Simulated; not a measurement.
# WSe2: a line through a two-coordinate scan, part 2 of 2

One line of a two-coordinate grid on WSe2 (P-3m1, No. 164; 12 atoms in the cell): amplitude of mode 29 (247 cm⁻¹) is varied, at amplitude of mode 4 (7 cm⁻¹) = 0.0 Å.

DFT PBEsol, scalar-relativistic, plane waves, PAW.

## 6. Point (0.0 Å, 0.053 Å)

input.yaml reads:

```yaml
crystal:
  lattice:
    - [3.2708209659, 0.0, 0.0]
    - [-1.635410483, 2.8326140477, 0.0]
    - [0.0, 0.0, 35.7786998159]
  atoms:
    - { symbol: W, position: [0.6666666667, 0.3333333333, 0.9075857161] }
    - { symbol: W, position: [0.6666666667, 0.3333333333, 0.2771178916] }
    - { symbol: W, position: [0.3333333333, 0.6666666667, 0.7228854307] }
    - { symbol: W, position: [0.3333333333, 0.6666666667, 0.0924106023] }
    - { symbol: Se, position: [0.3333333333, 0.6666666667, 0.9558615806] }
    - { symbol: Se, position: [0.3333333333, 0.6666666667, 0.3238548183] }
    - { symbol: Se, position: [0.6666666667, 0.3333333333, 0.7696876152] }
    - { symbol: Se, position: [0.6666666667, 0.3333333333, 0.1392060225] }
    - { symbol: Se, position: [0.3333333333, 0.6666666667, 0.8593112819] }
    - { symbol: Se, position: [0.3333333333, 0.6666666667, 0.230314944] }
    - { symbol: Se, position: [0.6666666667, 0.3333333333, 0.6761465949] }
    - { symbol: Se, position: [0.6666666667, 0.3333333333, 0.0456179793] }
basis:
  ecutwfc: 420
kpoints:
  mp_grid: { grid: [9, 9, 1] }
hamiltonian:
  xc: pbesol
  pseudopotentials: { kind: paw, paw: { folder: soft_1 } }
scf:
  occupations: { method: gaussian, width: 0.05 }
output:
  forces: true
  stress: true
  eigenvalues: true
```

Launch:

```sh
$ dft run input.yaml --threads 4 --pin off --max-ram 8192MiB --backend cpu --events-out ev --progress --plain --runs-dir out
```

The program printed (excerpt; [...] marks lines left out):

```text
[...]
SCF converged after 13 iterations
Free energy (F): -84431.111938 eV
[...]
E sigma→0 (E₀):  -84431.111938 eV
Fermi energy:    8.275681 eV
[...]
--- Forces (eV/Å), atoms counted from 1 ---
  atom   1  W     -0.00000000    -0.00000000     0.00067927
  atom   2  W      0.00000000    -0.00000000    -0.00029014
  atom   3  W      0.00000000     0.00000000    -0.00487609
  atom   4  W      0.00000000     0.00000000     0.00520334
  atom   5  Se    -0.00000000    -0.00000000    -0.87692899
  atom   6  Se     0.00000000     0.00000000     0.00045962
  atom   7  Se     0.00000000    -0.00000000    -0.00351047
  atom   8  Se    -0.00000000     0.00000000     0.00054804
[...]
--- Stress (GPa, compression-positive) ---
       -0.514650       0.000000      -0.000000
        0.000000      -0.514650      -0.000000
       -0.000000      -0.000000      -1.418071
  P = ⅓ Tr σ = -0.8158 GPa (-8.158 kbar)
--- Band table (eV; the first three rows and the last of 12) ---
[...]
```

It took 31 s on 4 threads of Arm Neoverse N1, shared host; peak memory 1.1 GiB.

On the map this point reads 0.048 eV.

## 7. Point (0.0 Å, 0.106 Å)

input.yaml reads:

```yaml
crystal:
  lattice:
    - [3.2708209659, 0.0, 0.0]
    - [-1.635410483, 2.8326140477, 0.0]
    - [0.0, 0.0, 35.7786998159]
  atoms:
    - { symbol: W, position: [0.6666666667, 0.3333333333, 0.9075853195] }
    - { symbol: W, position: [0.6666666667, 0.3333333333, 0.2771178598] }
    - { symbol: W, position: [0.3333333333, 0.6666666667, 0.7228887848] }
    - { symbol: W, position: [0.3333333333, 0.6666666667, 0.0924073172] }
    - { symbol: Se, position: [0.3333333333, 0.6666666667, 0.9573429089] }
    - { symbol: Se, position: [0.3333333333, 0.6666666667, 0.3238545948] }
    - { symbol: Se, position: [0.6666666667, 0.3333333333, 0.7696899405] }
    - { symbol: Se, position: [0.6666666667, 0.3333333333, 0.1392039297] }
    - { symbol: Se, position: [0.3333333333, 0.6666666667, 0.8578306791] }
    - { symbol: Se, position: [0.3333333333, 0.6666666667, 0.2303151778] }
    - { symbol: Se, position: [0.6666666667, 0.3333333333, 0.6761482317] }
    - { symbol: Se, position: [0.6666666667, 0.3333333333, 0.0456162109] }
basis:
  ecutwfc: 420
kpoints:
  mp_grid: { grid: [9, 9, 1] }
hamiltonian:
  xc: pbesol
  pseudopotentials: { kind: paw, paw: { folder: soft_1 } }
scf:
  occupations: { method: gaussian, width: 0.05 }
output:
  forces: true
  stress: true
  eigenvalues: true
```

Launch:

```sh
$ dft run input.yaml --threads 4 --pin off --max-ram 8192MiB --backend cpu --events-out ev --progress --plain --runs-dir out
```

The program printed (excerpt; [...] marks lines left out):

```text
Warning: <dir> the record states the generating functional pbe (its physics header spells it `PBE`), which answers neither for hamiltonian.xc's functional nor for the pbesol family's — results may be inconsistent (PPs are generated against a specific XC)
[...]
Warning: RAYON_NUM_THREADS=4 ignored (pool sized by the plan → 4); use --threads N
[...]
[... 4 set-up lines as earlier in the session ...]
[...]
Crystal: 12 atoms, lattice volume = 331.489 Å³
Basis set: ecut = 420 eV, 6587 PW (Γ), exchange–correlation on 48×48×480 points (8 copies of the dense FFT grid, shifted against one another)
Bands: 111, of which v1, the nominal top of the filled ones, is band 92 counted from 1 (91 counted from 0)
[... 2 set-up lines as earlier in the session ...]
k-points: 12 of 81 (time reversal used)
[...]
SCF iter  12: F=-84430.977847 eV  HF=-84430.977847 eV  |F-HF|=7.12e-8  |Δ(HF+E_count)|=   8.66e-8  Δρ=2.07e-6  dr2=8.89e-8  ethr=5.43e-11  ⟨swp⟩=10.2  Hψ=5982  notcnv=0
[...]
SCF converged after 12 iterations
Free energy (F): -84430.977847 eV
[...]
E sigma→0 (E₀):  -84430.977847 eV
Fermi energy:    8.252904 eV
[...]
--- Forces (eV/Å), atoms counted from 1 ---
  atom   1  W     -0.00000000    -0.00000000     0.00120039
  atom   2  W     -0.00000000    -0.00000000    -0.00019881
  atom   3  W      0.00000000     0.00000000    -0.01068283
  atom   4  W      0.00000000     0.00000000     0.01094336
  atom   5  Se    -0.00000000    -0.00000000    -1.63541522
  atom   6  Se     0.00000000     0.00000000     0.00056764
  atom   7  Se    -0.00000000     0.00000000    -0.00818516
  atom   8  Se    -0.00000000    -0.00000000     0.00014997
[...]
--- Stress (GPa, compression-positive) ---
       -0.943910       0.000000      -0.000000
        0.000000      -0.943910      -0.000000
       -0.000000      -0.000000      -2.713192
  P = ⅓ Tr σ = -1.5337 GPa (-15.337 kbar)
--- Band table (eV; the first three rows and the last of 12) ---
[...]
```

Wall time 28 s (4 threads of Arm Neoverse N1, shared host); peak memory 1.1 GiB.

That is 0.182 eV from the zero.

## 8. Point (0.0 Å, 0.159 Å)

input.yaml reads:

```yaml
crystal:
  lattice:
    - [3.2708209659, 0.0, 0.0]
    - [-1.635410483, 2.8326140477, 0.0]
    - [0.0, 0.0, 35.7786998159]
  atoms:
    - { symbol: W, position: [0.6666666667, 0.3333333333, 0.9075849228] }
    - { symbol: W, position: [0.6666666667, 0.3333333333, 0.277117828] }
    - { symbol: W, position: [0.3333333333, 0.6666666667, 0.7228921389] }
    - { symbol: W, position: [0.3333333333, 0.6666666667, 0.0924040322] }
    - { symbol: Se, position: [0.3333333333, 0.6666666667, 0.9588242372] }
    - { symbol: Se, position: [0.3333333333, 0.6666666667, 0.3238543712] }
    - { symbol: Se, position: [0.6666666667, 0.3333333333, 0.7696922658] }
    - { symbol: Se, position: [0.6666666667, 0.3333333333, 0.139201837] }
    - { symbol: Se, position: [0.3333333333, 0.6666666667, 0.8563500762] }
    - { symbol: Se, position: [0.3333333333, 0.6666666667, 0.2303154117] }
    - { symbol: Se, position: [0.6666666667, 0.3333333333, 0.6761498685] }
    - { symbol: Se, position: [0.6666666667, 0.3333333333, 0.0456144424] }
basis:
  ecutwfc: 420
kpoints:
  mp_grid: { grid: [9, 9, 1] }
hamiltonian:
  xc: pbesol
  pseudopotentials: { kind: paw, paw: { folder: soft_1 } }
scf:
  occupations: { method: gaussian, width: 0.05 }
output:
  forces: true
  stress: true
  eigenvalues: true
```

Launch:

```sh
$ dft run input.yaml --threads 4 --pin off --max-ram 8192MiB --backend cpu --events-out ev --progress --plain --runs-dir out
```

The program printed (excerpt; [...] marks lines left out):

```text
[...]
SCF converged after 12 iterations
Free energy (F): -84430.769230 eV
[...]
E sigma→0 (E₀):  -84430.769230 eV
Fermi energy:    8.234050 eV
[...]
--- Forces (eV/Å), atoms counted from 1 ---
  atom   1  W     -0.00000000    -0.00000000     0.00163213
  atom   2  W     -0.00000000    -0.00000000    -0.00018536
  atom   3  W      0.00000000     0.00000000    -0.01731972
  atom   4  W      0.00000000     0.00000000     0.01741607
  atom   5  Se    -0.00000000    -0.00000000    -2.28534258
  atom   6  Se     0.00000000     0.00000000     0.00070553
  atom   7  Se    -0.00000000    -0.00000000    -0.01396917
  atom   8  Se    -0.00000000    -0.00000000    -0.00023990
[...]
--- Stress (GPa, compression-positive) ---
       -1.296737       0.000000      -0.000000
        0.000000      -1.296737      -0.000000
       -0.000000      -0.000000      -3.883445
  P = ⅓ Tr σ = -2.1590 GPa (-21.590 kbar)
--- Band table (eV; the first three rows and the last of 12) ---
[...]
```

Wall time 28 s (4 threads of Arm Neoverse N1, shared host); peak memory 1.1 GiB.

Energy on the map's scale: 0.390 eV.

## 9. Results

The summary covers parts 1 to 2.

```
amplitude of mode 29 (247 cm⁻¹), largest displacement (Å)  step  energy (eV)  slope (eV per Å)  pressure (GPa)  band gap on the k-mesh (eV)  largest force on an atom (eV/Å)
                                                   −0.159     3        0.517              −7.0            3.11                         0.58                             3.49
                                                   −0.106     4        0.219              −4.3            1.96                         0.95                             2.17
                                                   −0.053     5        0.052              −2.0            0.92                         1.26                             1.01
                                                    0.000     –        0.000               0.0            0.00                         1.26                             0.00
                                                    0.053     6        0.048               1.8           −0.82                         1.24                             0.88
                                                    0.106     7        0.182               3.3           −1.53                         1.17                             1.64
                                                    0.159     8        0.390               4.6           −2.16                         1.06                             2.29
```

Energies count from the relaxed high-symmetry cell. Rows without a step come from runs not printed here or follow by symmetry. Slopes come from the forces (and the stress, where the cell changes), not from differences of energies.

The lowest point of the line is at 0.000 Å, 0.000 eV from the zero. Energies and slopes round the minimum, fitted together, put the minimum at 0.0000 Å, with a curvature of about 36 eV per Å². The highest point computed, at −0.159 Å, lies 0.517 eV above the lowest. This is one cut through a surface in two coordinates; it holds the lowest point sampled, which need not be a minimum. These runs have no spin-orbit coupling; with W it would split and shift bands.

The gaps are Kohn-Sham values of a semilocal functional, not quasiparticle or optical gaps. Such gaps usually fall short of the measured ones.
